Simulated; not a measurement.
# SiGeP (doublet): one geometry, many settings

What do other methods and options give for SiGeP (doublet) at this geometry, and how long do they take?

The runs use an electronic-structure code, Gaussian basis; the settings change from run to run.

43 further runs of the same task are left out: 35 that didn't finish, 8 set aside as unsound or not needed.

## 1. What is computed

The geometry is a PBE0/def2-TZVP stationary point (not a proven minimum) of the parent state, kept for this charge and spin. No spin-orbit coupling is included. The filled d shell of Ge may be among the frozen orbitals whatever the setting's name suggests; the logs give the count.

3 atoms, charge 0, spin multiplicity 2.

Atoms are counted from 1 here; the program's logs count them from 0.

Bond lengths: P1–Ge2 2.445 Å, P1–Si3 2.246 Å, Ge2–Si3 2.249 Å. Angles: Ge2–P1–Si3 57.1°, P1–Ge2–Si3 57.0°, P1–Si3–Ge2 65.9°.

Geometry (Å):

```xyz
3

P     0.00000    0.88097    1.40494
Ge    0.00000    0.12303   -0.92008
Si    0.00000   -1.28977    0.83026
```

## 2. CASSCF(1,2)/STO-3G

File in.yaml:

```yaml
crystal:
  periodic: [false, false, false]
  atoms:
    - {symbol: P, position_ang: [0.000000, 0.880970, 1.404938]}
    - {symbol: Ge, position_ang: [0.000000, 0.123028, -0.920077]}
    - {symbol: Si, position_ang: [0.000000, -1.289765, 0.830256]}
basis:
  gaussian: {orbitals: STO-3G}
magnetization: {spin_polarized: false, initial_magnetization: 1}
correlation: {active_space: {window: {electrons: 1, orbitals: 2}}}
```

Started as:

```
$ dft run in.yaml --threads 1 --pin off --events-out ev --progress --plain --max-ram 2393MiB
```

The program printed:

```text
Functional definition: HF
  name "HF"
  cite "Fock, Z. Phys. 61, 126 (1930) doi:10.1007/BF01340294"
  parent pbe
  exchange = exact_x
  correlation = 0
366 factors; integrals over basis functions are off by at most 1.9e-5 eV
mean field evaluation 1: about -72765.3719 eV, gradient 1.5e1 eV
mean field evaluation 2: about -72765.3901 eV, gradient 1.5e1 eV
mean field evaluation 4: about -72766.4835 eV, gradient 9.6e-1 eV
mean field evaluation 8: about -72766.5290 eV, gradient 4.8e-2 eV
mean field evaluation 16: about -72766.3536 eV, gradient 5.3e-2 eV
mean field evaluation 32: about -72765.6852 eV, gradient 2.1e0 eV
mean field evaluation 64: about -72765.8586 eV, gradient 4.7e0 eV
mean field evaluation 96: about -72765.2674 eV, gradient 3.7e0 eV
mean field evaluation 128: about -72765.3718 eV, gradient 1.5e1 eV
mean field -72766.52876178 eV, -2674.1206090709 hartree, gradient 4.0e-6 eV, S^2 0.750000; 15 other end points of the search recorded, 0 dependent functions left out
reference -72766.52876178 eV, -2674.1206090709 hartree; 31, 30 occupied and 5, 6 virtual orbitals, 366 factors
state -72766.52876178 eV, -2674.1206090709 hartree
Total energy: -72766.52876178 eV, -2674.1206090709 hartree
```

Wall time 17 s (1 thread of AMD EPYC, shared host).

From the report: 2 determinants; active occupations 1.00, 0.00. With so small a space the active step adds no correlation: the energy is the mean field's.

## 3. CISD/def2-SVPD

Changes to in.yaml since step 2:

```diff
@@ -7,4 +7,6 @@
 basis:
-  gaussian: {orbitals: STO-3G}
+  gaussian: {orbitals: def2-SVPD}
 magnetization: {spin_polarized: false, initial_magnetization: 1}
-correlation: {active_space: {window: {electrons: 1, orbitals: 2}}}
+hamiltonian: {pseudopotentials: {relativity: none}}
+correlation: {active_space: {ras: {orbitals: [6, 1, 55], electrons: 13, max_holes: 2, max_particles: 2}, fixed_orbitals: true}}
+scf: {lower_state_search: off}
```

Same command.

The program printed:

```text
Functional definition: HF
  name "HF"
  cite "Fock, Z. Phys. 61, 126 (1930) doi:10.1007/BF01340294"
  parent pbe
  exchange = exact_x
  correlation = 0
these checks for a lower state are left out or cut short: stability, starts, cluster_reference, orbital_swaps, neighbouring_geometries, increment
814 factors; integrals over basis functions are off by at most 7.2e-4 eV
mean field evaluation 1: about -73592.7626 eV, gradient 1.2e1 eV
mean field evaluation 2: about -73592.7739 eV, gradient 1.2e1 eV
mean field evaluation 4: about -73593.6082 eV, gradient 1.7e0 eV
mean field evaluation 8: about -73593.6387 eV, gradient 1.9e-1 eV
mean field -73593.63967997 eV, -2704.5163746784 hartree, gradient 5.9e-6 eV, S^2 0.750000; 0 other end points of the search recorded, 0 dependent functions left out
reference -73593.63967997 eV, -2704.5163746784 hartree; 31, 30 occupied and 55, 56 virtual orbitals, 814 factors
state -73600.98346206 eV, -2704.7862536922 hartree
Total energy: -73600.98346206 eV, -2704.7862536922 hartree
Checks for a lower state left out: stability, starts, cluster_reference, orbital_swaps, neighbouring_geometries, increment
```

It took 29 s on 1 thread of AMD EPYC, shared host.

From the report: 147,260 determinants.

## 4. BCCD on ROHF/6-31G

File in.yaml:

```yaml
crystal:
  periodic: [false, false, false]
  atoms:
    - {symbol: P, position_ang: [0.000000, 0.880970, 1.404938]}
    - {symbol: Ge, position_ang: [0.000000, 0.123028, -0.920077]}
    - {symbol: Si, position_ang: [0.000000, -1.289765, 0.830256]}
basis:
  gaussian: {orbitals: 6-31G}
magnetization: {spin_polarized: false, initial_magnetization: 1}
correlation: {method: bccd, electrons: outside_noble_gas}
scf: {lower_state_search: off}
output: {forces: true}
```

The command is unchanged.

The program printed (excerpt; [...] marks lines left out):

```text
Functional definition: HF
  name "HF"
  cite "Fock, Z. Phys. 61, 126 (1930) doi:10.1007/BF01340294"
  parent pbe
[...]
530 factors; integrals over basis functions are off by at most 2.1e-4 eV
[...]
mean field -73594.19003155 eV, -2704.5365997259 hartree, gradient 4.8e-6 eV, S^2 0.750000; 0 other end points of the search recorded, 0 dependent functions left out
24 core orbitals not correlated: weight in the atoms' cores, before any rotation towards them, 0.999 or more for the frozen orbitals, at most 0.001 for the correlated occupied ones
reference -73594.19003155 eV, -2704.5365997259 hartree; 7, 6 occupied and 24, 25 virtual orbitals, 530 factors
second order -4.47193107 eV of doubles, -0.07056785 eV of singles
cycle   1  -4.57529975 eV  change   -3.1e-2 eV  update   1.0e-1
[...]
cycle  22  -4.83425262 eV  change   -8.8e-8 eV  update   3.8e-7
[...]
Total energy: -73599.02428417 eV, -2704.7142552327 hartree
Atom 0 at     0.000000     0.880970     1.404938 Å, force     0.000000     0.117520     0.284448 eV/Å
Atom 1 at     0.000000     0.123028    -0.920077 Å, force     0.000000     1.849182    -2.680228 eV/Å
Atom 2 at     0.000000    -1.289765     0.830256 Å, force    -0.000000    -1.966702     2.395781 eV/Å
Dipole moment:     0.000000    -0.203229    -0.190625 e Å
Checks for a lower state left out: starts, cluster_reference, orbital_swaps, neighbouring_geometries, increment
```

Wall time 11 s (1 thread of AMD EPYC, shared host).

From the report: correlation -4.8343 eV; largest double amplitude 0.13.

## 5. MP2 on ROHF/cc-pVDZ

Changes to in.yaml since step 4:

```diff
@@ -7,6 +7,4 @@
 basis:
-  gaussian: {orbitals: 6-31G}
+  gaussian: {orbitals: cc-pVDZ}
 magnetization: {spin_polarized: false, initial_magnetization: 1}
-correlation: {method: bccd, electrons: outside_noble_gas}
-scf: {lower_state_search: off}
-output: {forces: true}
+correlation: {method: mp2, electrons: outside_noble_gas}
```

Same command.

The program printed (excerpt; [...] marks lines left out):

```text
Functional definition: HF
  name "HF"
  cite "Fock, Z. Phys. 61, 126 (1930) doi:10.1007/BF01340294"
  parent pbe
[...]
706 factors; integrals over basis functions are off by at most 8.9e-4 eV
[...]
mean field -73605.40963053 eV, -2704.9489123835 hartree, gradient 1.9e-6 eV, S^2 0.750000; 10 other end points of the search recorded, 0 dependent functions left out
[...]
24 core orbitals not correlated: weight in the atoms' cores, before any rotation towards them, 1.000 or more for the frozen orbitals, at most 0.000 for the correlated occupied ones
reference -73605.40963053 eV, -2704.9489123835 hartree; 7, 6 occupied and 32, 33 virtual orbitals, 706 factors
second order -7.44686359 eV of doubles, -0.08987109 eV of singles
Total energy: -73612.94636521 eV, -2705.2258822745 hartree
```

Run time: 33 s. Hardware: 1 thread of AMD EPYC, shared host.

## 6. BCCD on ROHF/6-31G*

Changes to in.yaml since step 5:

```diff
@@ -7,4 +7,6 @@
 basis:
-  gaussian: {orbitals: cc-pVDZ}
+  gaussian: {orbitals: "6-31G*"}
 magnetization: {spin_polarized: false, initial_magnetization: 1}
-correlation: {method: mp2, electrons: outside_noble_gas}
+hamiltonian: {pseudopotentials: {relativity: none}}
+correlation: {method: bccd, electrons: outside_noble_gas}
+scf: {omitted_lower_state_checks: [cluster_reference]}
```

Same command.

The program printed (excerpt; [...] marks lines left out):

```text
Functional definition: HF
  name "HF"
  cite "Fock, Z. Phys. 61, 126 (1930) doi:10.1007/BF01340294"
  parent pbe
[...]
640 factors; integrals over basis functions are off by at most 8.6e-4 eV
[...]
mean field -73597.38949744 eV, -2704.6541779284 hartree, gradient 2.4e-6 eV, S^2 0.750000; 10 other end points of the search recorded, 0 dependent functions left out
24 core orbitals not correlated: weight in the atoms' cores, before any rotation towards them, 1.000 or more for the frozen orbitals, at most 0.000 for the correlated occupied ones
reference -73597.38949744 eV, -2704.6541779284 hartree; 7, 6 occupied and 42, 43 virtual orbitals, 640 factors
second order -7.21292450 eV of doubles, -0.08873946 eV of singles
cycle   1  -7.52057706 eV  change   -2.2e-1 eV  update   1.1e-1
[...]
cycle  17  -7.89363586 eV  change   -4.7e-6 eV  update   1.6e-5
Total energy: -73605.28313329 eV, -2704.9442636957 hartree
Checks for a lower state left out: cluster_reference
```

Run time: 27 s. Hardware: 1 thread of AMD EPYC, shared host.

From the report: correlation -7.8936 eV; largest double amplitude 0.12.

## 7. BCCD(T) on ROHF/cc-pVDZ

File in.yaml:

```yaml
crystal:
  periodic: [false, false, false]
  atoms:
    - {symbol: P, position_ang: [0.000000, 0.880970, 1.404938]}
    - {symbol: Ge, position_ang: [0.000000, 0.123028, -0.920077]}
    - {symbol: Si, position_ang: [0.000000, -1.289765, 0.830256]}
basis:
  gaussian: {orbitals: cc-pVDZ}
magnetization: {spin_polarized: false, initial_magnetization: 1}
correlation: {method: bccd_t, electrons: outside_noble_gas}
scf: {lower_state_search: full}
output: {forces: true}
```

Launched as before.

The program printed (excerpt; [...] marks lines left out):

```text
Functional definition: HF
  name "HF"
  cite "Fock, Z. Phys. 61, 126 (1930) doi:10.1007/BF01340294"
  parent pbe
[...]
706 factors; integrals over basis functions are off by at most 8.9e-4 eV
[...]
mean field -73605.40963053 eV, -2704.9489123835 hartree, gradient 1.9e-6 eV, S^2 0.750000; 16 other end points of the search recorded, 0 dependent functions left out
[...]
determinant -73605.40963053 eV, -2704.9489123835 hartree, with singles and doubles -73613.56350638 eV, -2705.2485617940 hartree
determinant -73604.26368913 eV, -2704.9067998135 hartree, with singles and doubles -73611.88787559 eV, -2705.1869834983 hartree
determinant -73603.42773494 eV, -2704.8760790639 hartree, with singles and doubles -73611.71391484 eV, -2705.1805905587 hartree
24 core orbitals not correlated: weight in the atoms' cores, before any rotation towards them, 1.000 or more for the frozen orbitals, at most 0.000 for the correlated occupied ones
reference -73605.40963053 eV, -2704.9489123835 hartree; 7, 6 occupied and 32, 33 virtual orbitals, 706 factors
second order -7.44686359 eV of doubles, -0.08987109 eV of singles
cycle   1  -8.13202846 eV  change    2.2e-2 eV  update   9.4e-3
[...]
cycle  21  -8.13566904 eV  change    8.7e-8 eV  update   3.3e-7
perturbative correction -0.55765009 eV, -0.0204932629 hartree
[...]
Total energy: -73614.10294966 eV, -2705.2683859690 hartree
Atom 0 at     0.000000     0.880970     1.404938 Å, force    -0.000000    -1.327731    -0.806576 eV/Å
Atom 1 at     0.000000     0.123028    -0.920077 Å, force     0.000000     1.746874    -1.465022 eV/Å
Atom 2 at     0.000000    -1.289765     0.830256 Å, force    -0.000000    -0.419143     2.271598 eV/Å
Dipole moment:     0.000000    -0.102314    -0.094725 e Å
```

Run time: 89 s. Hardware: 1 thread of AMD EPYC, shared host.

From the report: correlation -8.6933 eV; largest double amplitude 0.12.

## 8. The runs in one table

```
                  level         correlated  functions  energy (eV)  time
     CASSCF(1,2)/STO-3G                            36  -72766.5288  17 s
         CISD/def2-SVPD  outside noble gas         86  -73600.9835  29 s
     BCCD on ROHF/6-31G  outside noble gas         55  -73599.0243  11 s
    MP2 on ROHF/cc-pVDZ  outside noble gas         63  -73612.9464  33 s
    BCCD on ROHF/6-31G*  outside noble gas         73  -73605.2831  27 s
BCCD(T) on ROHF/cc-pVDZ  outside noble gas         63  -73614.1029  89 s
```

## 9. What came out

| quantity | value |
| --- | --- |
| runs | 6 |
| quickest | BCCD on ROHF/6-31G, 11 s |
| slowest | BCCD(T) on ROHF/cc-pVDZ, 89 s |

What this shows: Total energies in different bases, with other cores or another treatment of relativity can't be set against each other. BCCD(T) on ROHF/cc-pVDZ took 8 times as long as BCCD on ROHF/6-31G; the jobs differ in more than the method.
